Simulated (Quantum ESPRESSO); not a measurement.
# TiClO (Pmmn) in Quantum ESPRESSO: notebook

The runs below take TiClO through band structure, with PBEsol, LDA.

All numbers are computed with Quantum ESPRESSO 7.5; they aren't measurements. Logs are shortened: lines on timing, memory, paths and dates and some standing lists are left out, and cuts for length are marked.

## Step 1: The structure

Symmetry: Pmmn, No. 59, orthorhombic system. Conventional cell: a = 3.380 Å, b = 3.790 Å, c = 8.030 Å, α = 90.00°, β = 90.00°, γ = 90.00°. Cl (site symmetry mm2) is surrounded by 2 Ti at 2.32 Å. 

## Step 2: Band structure, PBEsol

pw.in

```
&CONTROL
  calculation = 'scf'
  prefix = 'pwscf'
  outdir = './tmp'
  pseudo_dir = './pseudo'
  tprnfor = .true.
  tstress = .true.
  disk_io = 'low'
/
&SYSTEM
  ibrav = 0
  celldm(1) = 8
  nat = 6
  ntyp = 3
  ecutwfc = 45
  ecutrho = 360
  nbnd = 34
  occupations = 'smearing'
  smearing = 'fd'
  degauss = 0.00367493
/
&ELECTRONS
  conv_thr = 1.2d-09
  electron_maxstep = 120
  mixing_beta = 0.5
/
ATOMIC_SPECIES
Ti    47.8670 ti_pbesol_v1.4.uspp.F.UPF
Cl    35.4500 cl_pbesol_v1.4.uspp.F.UPF
O     15.9990 o_pbesol_v1.2.uspp.F.UPF
CELL_PARAMETERS alat
  0.7984092876544   0.0000000000000   0.0000000000000
  0.0000000000000   0.8952577515415   0.0000000000000
  0.0000000000000   0.0000000000000   1.8968125975931
ATOMIC_POSITIONS crystal
Ti     0.5000000000    0.0000000000    0.8780000000
Ti     0.0000000000    0.5000000000    0.1220000000
Cl     0.0000000000    0.0000000000    0.6800000000
Cl     0.5000000000    0.5000000000    0.3200000000
O      0.0000000000    0.0000000000    0.0650000000
O      0.5000000000    0.5000000000    0.9350000000
K_POINTS automatic
8 7 4 0 0 0
```

bands.in

```
&CONTROL
  calculation = 'bands'
  prefix = 'pwscf'
  outdir = './tmp'
  pseudo_dir = './pseudo'
  disk_io = 'low'
  verbosity = 'high'
/
&SYSTEM
  ibrav = 0
  celldm(1) = 8
  nat = 6
  ntyp = 3
  ecutwfc = 45
  ecutrho = 360
  nbnd = 34
  occupations = 'smearing'
  smearing = 'fd'
  degauss = 0.00367493
/
&ELECTRONS
  conv_thr = 1d-08
  electron_maxstep = 120
  mixing_beta = 0.5
  diago_full_acc = .true.
  startingwfc = 'random'
/
ATOMIC_SPECIES
Ti    47.8670 ti_pbesol_v1.4.uspp.F.UPF
Cl    35.4500 cl_pbesol_v1.4.uspp.F.UPF
O     15.9990 o_pbesol_v1.2.uspp.F.UPF
CELL_PARAMETERS alat
  0.7984092876544   0.0000000000000   0.0000000000000
  0.0000000000000   0.8952577515415   0.0000000000000
  0.0000000000000   0.0000000000000   1.8968125975931
ATOMIC_POSITIONS crystal
Ti     0.5000000000    0.0000000000    0.8780000000
Ti     0.0000000000    0.5000000000    0.1220000000
Cl     0.0000000000    0.0000000000    0.6800000000
Cl     0.5000000000    0.5000000000    0.3200000000
O      0.0000000000    0.0000000000    0.0650000000
O      0.5000000000    0.5000000000    0.9350000000
K_POINTS crystal
60
 0.0000000000  0.0000000000  0.0000000000 1
 0.1000000000  0.0000000000  0.0000000000 1
 0.2000000000  0.0000000000  0.0000000000 1
 0.3000000000  0.0000000000  0.0000000000 1
 0.4000000000  0.0000000000  0.0000000000 1
 0.5000000000  0.0000000000  0.0000000000 1
 0.5000000000  0.1000000000  0.0000000000 1
 0.5000000000  0.2000000000  0.0000000000 1
 0.5000000000  0.3000000000  0.0000000000 1
 0.5000000000  0.4000000000  0.0000000000 1
 0.5000000000  0.5000000000  0.0000000000 1
 0.4166666667  0.5000000000  0.0000000000 1
 0.3333333333  0.5000000000  0.0000000000 1
 0.2500000000  0.5000000000  0.0000000000 1
 0.1666666667  0.5000000000  0.0000000000 1
 0.0833333333  0.5000000000  0.0000000000 1
 0.0000000000  0.5000000000  0.0000000000 1
 0.0000000000  0.4000000000  0.0000000000 1
 0.0000000000  0.3000000000  0.0000000000 1
 0.0000000000  0.2000000000  0.0000000000 1
 0.0000000000  0.1000000000  0.0000000000 1
 0.0000000000  0.0000000000  0.0000000000 1
 0.0000000000  0.0000000000  0.2500000000 1
 0.0000000000  0.0000000000  0.5000000000 1
 0.0833333333  0.0000000000  0.5000000000 1
 0.1666666667  0.0000000000  0.5000000000 1
 0.2500000000  0.0000000000  0.5000000000 1
 0.3333333333  0.0000000000  0.5000000000 1
 0.4166666667  0.0000000000  0.5000000000 1
 0.5000000000  0.0000000000  0.5000000000 1
 0.5000000000  0.0833333333  0.5000000000 1
 0.5000000000  0.1666666667  0.5000000000 1
 0.5000000000  0.2500000000  0.5000000000 1
 0.5000000000  0.3333333333  0.5000000000 1
 0.5000000000  0.4166666667  0.5000000000 1
 0.5000000000  0.5000000000  0.5000000000 1
 0.4285714286  0.5000000000  0.5000000000 1
 0.3571428571  0.5000000000  0.5000000000 1
 0.2857142857  0.5000000000  0.5000000000 1
 0.2142857143  0.5000000000  0.5000000000 1
 0.1428571429  0.5000000000  0.5000000000 1
 0.0714285714  0.5000000000  0.5000000000 1
 0.0000000000  0.5000000000  0.5000000000 1
 0.0000000000  0.4166666667  0.5000000000 1
 0.0000000000  0.3333333333  0.5000000000 1
 0.0000000000  0.2500000000  0.5000000000 1
 0.0000000000  0.1666666667  0.5000000000 1
 0.0000000000  0.0833333333  0.5000000000 1
 0.0000000000  0.0000000000  0.5000000000 1
 0.0000000000  0.5000000000  0.0000000000 1
 0.0000000000  0.5000000000  0.1666666667 1
 0.0000000000  0.5000000000  0.3333333333 1
 0.0000000000  0.5000000000  0.5000000000 1
 0.5000000000  0.0000000000  0.5000000000 1
 0.5000000000  0.0000000000  0.2500000000 1
 0.5000000000  0.0000000000  0.0000000000 1
 0.5000000000  0.5000000000  0.0000000000 1
 0.5000000000  0.5000000000  0.1666666667 1
 0.5000000000  0.5000000000  0.3333333333 1
 0.5000000000  0.5000000000  0.5000000000 1
```

Potentials or basis: GBRV 1.5 PBEsol.

Launch:

```bash
OMP_NUM_THREADS=1 mpirun -n 2 pw.x -nk 2 -in pw.in > pw.out
OMP_NUM_THREADS=1 mpirun -n 2 pw.x -nk 2 -in bands.in > bands.out
```

pw.out:

```text
This program is part of the open-source Quantum ESPRESSO suite
     for quantum simulation of materials; please cite
         "P. Giannozzi et al., J. Phys.:Condens. Matter 21 395502 (2009);
         "P. Giannozzi et al., J. Phys.:Condens. Matter 29 465901 (2017);
         "P. Giannozzi et al., J. Chem. Phys. 152 154105 (2020);
     in publications or presentations arising from this work. More details at

     Message from routine setup:
     using ibrav=0 with symmetry is DISCOURAGED, use correct ibrav instead

     K-points division:     npool     =       2
     Subspace diagonalization in iterative solution of the eigenvalue problem:
     a serial algorithm will be used

     G-vector sticks info
     --------------------
     sticks:   dense  smooth     PW     G-vecs:    dense   smooth      PW
     Sum        1309     661    203                80023    28397    4681

     Using Slab Decomposition

     bravais-lattice index     =            0
     lattice parameter (alat)  =       8.0000  a.u.
     unit-cell volume          =     694.1735 (a.u.)^3
     number of atoms/cell      =            6
     number of atomic types    =            3
     number of electrons       =        50.00
     number of Kohn-Sham states=           34
     kinetic-energy cutoff     =      45.0000  Ry
     charge density cutoff     =     360.0000  Ry
     scf convergence threshold =      1.2E-09
     mixing beta               =       0.5000
     number of iterations used =            8  plain     mixing
     Exchange-correlation= SLA  PW   PSX  PSC
                           (   1   4  10   8   0   0   0)

     celldm(1)=   8.000000  celldm(2)=   0.000000  celldm(3)=   0.000000
     celldm(4)=   0.000000  celldm(5)=   0.000000  celldm(6)=   0.000000

     crystal axes: (cart. coord. in units of alat)
               a(1) = (   0.798409   0.000000   0.000000 )
               a(2) = (   0.000000   0.895258   0.000000 )
               a(3) = (   0.000000   0.000000   1.896813 )

     reciprocal axes: (cart. coord. in units 2 pi/alat)
               b(1) = (  1.252490  0.000000  0.000000 )
               b(2) = (  0.000000  1.116997  0.000000 )
               b(3) = (  0.000000  0.000000  0.527200 )

     PseudoPot. # 1 for Ti read from file:
     ti_pbesol_v1.4.uspp.F.UPF
     Pseudo is Ultrasoft + core correction, Zval = 12.0
     Generated by new atomic code, or converted to UPF format
     Using radial grid of  851 points,  6 beta functions with:
                l(1) =   0
                l(2) =   0
                l(3) =   1
                l(4) =   1
                l(5) =   2
                l(6) =   2
     Q(r) pseudized with  6 coefficients,  rinner =    1.000   1.000   1.000
                                                       1.000   1.000

     PseudoPot. # 2 for Cl read from file:
     cl_pbesol_v1.4.uspp.F.UPF
     Pseudo is Ultrasoft + core correction, Zval =  7.0
     Generated by new atomic code, or converted to UPF format
     Using radial grid of  909 points,  6 beta functions with:
                l(1) =   0
                l(2) =   0
                l(3) =   1
                l(4) =   1
                l(5) =   2
                l(6) =   2
     Q(r) pseudized with  8 coefficients,  rinner =    1.300   1.300   1.300
                                                       1.300   1.300

     PseudoPot. # 3 for O  read from file:
     o_pbesol_v1.2.uspp.F.UPF
     Pseudo is Ultrasoft + core correction, Zval =  6.0
     Generated by new atomic code, or converted to UPF format
     Using radial grid of  737 points,  5 beta functions with:
                l(1) =   0
                l(2) =   0
                l(3) =   1
                l(4) =   1
                l(5) =   2
     Q(r) pseudized with  8 coefficients,  rinner =    0.900   0.900   0.900
                                                       0.900   0.900

     atomic species   valence    mass     pseudopotential
     Ti               12.00    47.86700     Ti( 1.00)
     Cl                7.00    35.45000     Cl( 1.00)
     O                 6.00    15.99900     O ( 1.00)

      8 Sym. Ops., with inversion, found ( 4 have fractional translation)

   Cartesian axes

     site n.     atom                  positions (alat units)
         1        Ti     tau(   1) = (   0.3992046   0.0000000   1.6654015  )
         2        Ti     tau(   2) = (   0.0000000   0.4476289   0.2314111  )
         3        Cl     tau(   3) = (   0.0000000   0.0000000   1.2898326  )
         4        Cl     tau(   4) = (   0.3992046   0.4476289   0.6069800  )
         5        O      tau(   5) = (   0.0000000   0.0000000   0.1232928  )
         6        O      tau(   6) = (   0.3992046   0.4476289   1.7735198  )

     number of k points=    60  Fermi-Dirac smearing, width (Ry)=  0.0037
                       cart. coord. in units 2pi/alat
        k(    1) = (   0.0000000   0.0000000   0.0000000), wk =   0.0089286
        k(    2) = (   0.0000000   0.0000000   0.1318001), wk =   0.0178571
        k(    3) = (   0.0000000   0.0000000  -0.2636001), wk =   0.0089286
        k(    4) = (   0.0000000   0.1595710   0.0000000), wk =   0.0178571
        k(    5) = (   0.0000000   0.1595710   0.1318001), wk =   0.0357143
        k(    6) = (   0.0000000   0.1595710  -0.2636001), wk =   0.0178571
[... 52 lines left out ...]
        k(   59) = (  -0.6262452   0.4787129   0.1318001), wk =   0.0357143
        k(   60) = (  -0.6262452   0.4787129  -0.2636001), wk =   0.0178571

     Dense  grid:    80023 G-vectors     FFT dimensions: (  40,  48,  96)

     Smooth grid:    28397 G-vectors     FFT dimensions: (  30,  32,  72)

     Check: negative core charge=   -0.000008

     Initial potential from superposition of free atoms

     starting charge      47.9999, renormalised to      50.0000

     negative rho (up, down):  3.352E-02 0.000E+00
     Starting wfcs are   36 randomized atomic wfcs

     Self-consistent Calculation

     iteration #  1     ecut=    45.00 Ry     beta= 0.50
     Davidson diagonalization with overlap
     ethr =  1.00E-02,  avg # of iterations =  2.0

     negative rho (up, down):  3.140E-02 0.000E+00
[... 85 lines left out ...]
     iteration # 11     ecut=    45.00 Ry     beta= 0.50
     Davidson diagonalization with overlap
     ethr =  5.38E-11,  avg # of iterations =  2.0

     negative rho (up, down):  3.061E-02 0.000E+00

     End of self-consistent calculation

          k = 0.0000 0.0000 0.0000 (  3555 PWs)   bands (ev):

   -50.0738 -50.0431 -26.6588 -26.5608 -26.4498 -26.3712 -26.3165 -26.3024
   -12.2773 -11.4842  -8.9905  -8.8987   1.3033   1.3186   1.3316   1.9672
     2.7202   2.8271   3.2402   3.5152   3.6656   3.8014   3.9642   4.3400
     7.6057   7.7903   8.0522   8.6439   9.4486   9.6060  10.2320  10.2722
    10.3495  10.4330
[... 387 lines left out ...]
   -50.0508 -50.0508 -26.6017 -26.6017 -26.4903 -26.4903 -26.3236 -26.3236
   -11.7675 -11.7675  -8.6613  -8.6613   1.1428   1.1428   1.4587   1.4587
     2.3253   2.3253   2.8240   2.8240   3.6413   3.6413   3.9128   3.9128
     8.2505   8.2505   8.8464   8.8464   8.9437   8.9437  10.1926  10.1926
    10.7802  10.7802

          k =-0.6262 0.0000-0.2636 (  3536 PWs)   bands (ev):

   -50.0508 -50.0508 -26.6017 -26.6017 -26.4903 -26.4903 -26.3236 -26.3236
   -11.7675 -11.7675  -8.6612  -8.6612   1.1052   1.1052   1.5049   1.5049
     2.3250   2.3250   2.8397   2.8397   3.6106   3.6106   3.9133   3.9133
     8.2561   8.2561   8.8497   8.8497   8.9365   8.9365  10.1473  10.1473
    10.8588  10.8588
[... 11 lines left out ...]
   -50.0504 -50.0504 -26.6294 -26.6294 -26.4750 -26.4750 -26.3273 -26.3273
   -11.6623 -11.6623  -8.6407  -8.6407   1.1032   1.1032   1.4771   1.4771
     1.9005   1.9005   2.8524   2.8524   3.5991   3.5991   3.9917   3.9917
     8.2866   8.2866   8.7025   8.7025   8.8982   8.8982  10.2455  10.2455
    10.9926  10.9926

          k =-0.6262 0.1596-0.2636 (  3564 PWs)   bands (ev):

   -50.0504 -50.0504 -26.6294 -26.6294 -26.4750 -26.4750 -26.3273 -26.3273
   -11.6623 -11.6623  -8.6406  -8.6406   1.0749   1.0749   1.5226   1.5226
     1.8956   1.8956   2.8433   2.8433   3.5816   3.5816   4.0039   4.0039
     8.3001   8.3001   8.6836   8.6836   8.8996   8.8996  10.2004  10.2004
    11.0699  11.0699
[... 11 lines left out ...]
   -50.0495 -50.0495 -26.6814 -26.6814 -26.4487 -26.4487 -26.3374 -26.3374
   -11.4182 -11.4182  -8.5934  -8.5934   0.7210   0.7210   1.5623   1.5623
     1.6797   1.6797   2.8494   2.8494   3.1836   3.1836   3.8903   3.8903
     8.3406   8.3406   8.8517   8.8517   8.9467   8.9467  10.2988  10.2988
    11.2033  11.2033

          k =-0.6262 0.3191-0.2636 (  3552 PWs)   bands (ev):

   -50.0495 -50.0495 -26.6814 -26.6814 -26.4487 -26.4487 -26.3374 -26.3374
   -11.4182 -11.4182  -8.5934  -8.5934   0.7251   0.7251   1.5644   1.5644
     1.6791   1.6791   2.8309   2.8309   3.1660   3.1660   3.9261   3.9261
     8.3417   8.3417   8.8390   8.8390   8.9417   8.9417  10.2601  10.2601
    11.2613  11.2613
[... 11 lines left out ...]
   -50.0487 -50.0487 -26.7189 -26.7189 -26.4283 -26.4283 -26.3488 -26.3488
   -11.2140 -11.2140  -8.5547  -8.5547   0.3089   0.3089   1.6529   1.6529
     1.9249   1.9249   2.5551   2.5551   2.9106   2.9106   3.6071   3.6071
     8.4502   8.4502   8.9020   8.9020   9.2943   9.2943  10.3696  10.3696
    11.2354  11.2354

          k =-0.6262 0.4787-0.2636 (  3548 PWs)   bands (ev):

   -50.0487 -50.0487 -26.7189 -26.7189 -26.4283 -26.4283 -26.3488 -26.3488
   -11.2140 -11.2140  -8.5547  -8.5547   0.3180   0.3180   1.6628   1.6628
     1.8920   1.8920   2.5549   2.5549   2.8856   2.8856   3.6545   3.6545
     8.4397   8.4397   8.9020   8.9020   9.2759   9.2759  10.3588  10.3588
    11.2429  11.2429

     the Fermi energy is     8.1824 ev

!    total energy              =    -369.86784631 Ry
     estimated scf accuracy    <          1.0E-09 Ry
     smearing contrib. (-TS)   =      -0.00382068 Ry
     internal energy E=F+TS    =    -369.86402563 Ry

     The total energy is F=E-TS. E is the sum of the following terms:
     one-electron contribution =    -303.34604125 Ry
     hartree contribution      =     168.90602706 Ry
     xc contribution           =     -68.94175005 Ry
     ewald contribution        =    -166.48226138 Ry

     convergence has been achieved in  11 iterations

     negative rho (up, down):  3.061E-02 0.000E+00

     Forces acting on atoms (cartesian axes, Ry/au):

     atom    1 type  1   force =     0.00000000    0.00000000    0.07067874
     atom    2 type  1   force =     0.00000000    0.00000000   -0.07067874
     atom    3 type  2   force =     0.00000000    0.00000000   -0.03971058
     atom    4 type  2   force =     0.00000000    0.00000000    0.03971058
     atom    5 type  3   force =     0.00000000    0.00000000   -0.01083768
     atom    6 type  3   force =     0.00000000    0.00000000    0.01083768

     Total force =     0.115671     Total SCF correction =     0.000057

     Computing stress (Cartesian axis) and pressure

     negative rho (up, down):  3.061E-02 0.000E+00
          total   stress  (Ry/bohr**3)                   (kbar)     P=      -17.81
  -0.00033446   0.00000000   0.00000000          -49.20        0.00        0.00
   0.00000000  -0.00018520   0.00000000            0.00      -27.24        0.00
   0.00000000   0.00000000   0.00015636            0.00        0.00       23.00

=------------------------------------------------------------------------------=
   JOB DONE.
=------------------------------------------------------------------------------=
```

Run time: 2.1 min. Hardware: 2 MPI ranks of Arm Neoverse V2, shared host; peak memory 0.54 GiB.

What came out:

```yaml
Free_energy: -5032.3084 eV
Pressure: -1.8 GPa
Largest_force: 1.817 eV/Å
Band_gap_on_the_k_mesh: none (metal or under the smearing width)
```

Forces in eV/Å, atoms in the order of the input:
```
Ti   0.000  0.000  1.817
Ti   0.000  0.000 -1.817
Cl   0.000  0.000 -1.021
Cl   0.000  0.000  1.021
O    0.000  0.000 -0.279
O    0.000  0.000  0.279
```

Levels at the corners of the path, in eV from the Fermi level:
```tsv
point	band 22	band 23	band 24	band 25	band 26	band 27	band 28	band 29
Γ	-4.38	-4.22	-3.84	-0.58	-0.39	-0.13	0.46	1.27
X	-4.51	-4.27	-4.27	0.06	0.06	0.66	0.66	0.77
S	-5.25	-4.67	-4.67	0.30	0.30	0.72	0.72	1.20
Y	-4.73	-4.48	-4.48	-0.50	-0.50	0.99	0.99	1.06
Γ	-4.38	-4.22	-3.84	-0.58	-0.39	-0.13	0.46	1.27
Z	-4.45	-4.41	-3.88	-0.55	-0.39	-0.15	0.46	1.22
U	-4.57	-4.27	-4.27	0.07	0.07	0.67	0.67	0.75
R	-5.30	-4.57	-4.57	0.28	0.28	0.72	0.72	1.16
T	-4.73	-4.06	-4.06	-0.50	-0.50	0.97	0.97	1.02
Z	-4.45	-4.41	-3.88	-0.55	-0.39	-0.15	0.46	1.22
Y	-4.73	-4.48	-4.48	-0.50	-0.50	0.99	0.99	1.06
T	-4.73	-4.06	-4.06	-0.50	-0.50	0.97	0.97	1.02
U	-4.57	-4.27	-4.27	0.07	0.07	0.67	0.67	0.75
X	-4.51	-4.27	-4.27	0.06	0.06	0.66	0.66	0.77
S	-5.25	-4.67	-4.67	0.30	0.30	0.72	0.72	1.20
R	-5.30	-4.57	-4.57	0.28	0.28	0.72	0.72	1.16
```

Caveat: the cell's inner coordinates are idealised or old, which leaves forces on the atoms; this functional lacks dispersion, which binds the layers, so the pressure and a relaxed spacing across them are unreliable; semilocal functionals often make such compounds metallic where correlation or magnetic order opens a gap, which also shifts bond lengths.

[end of part 1 of 2]
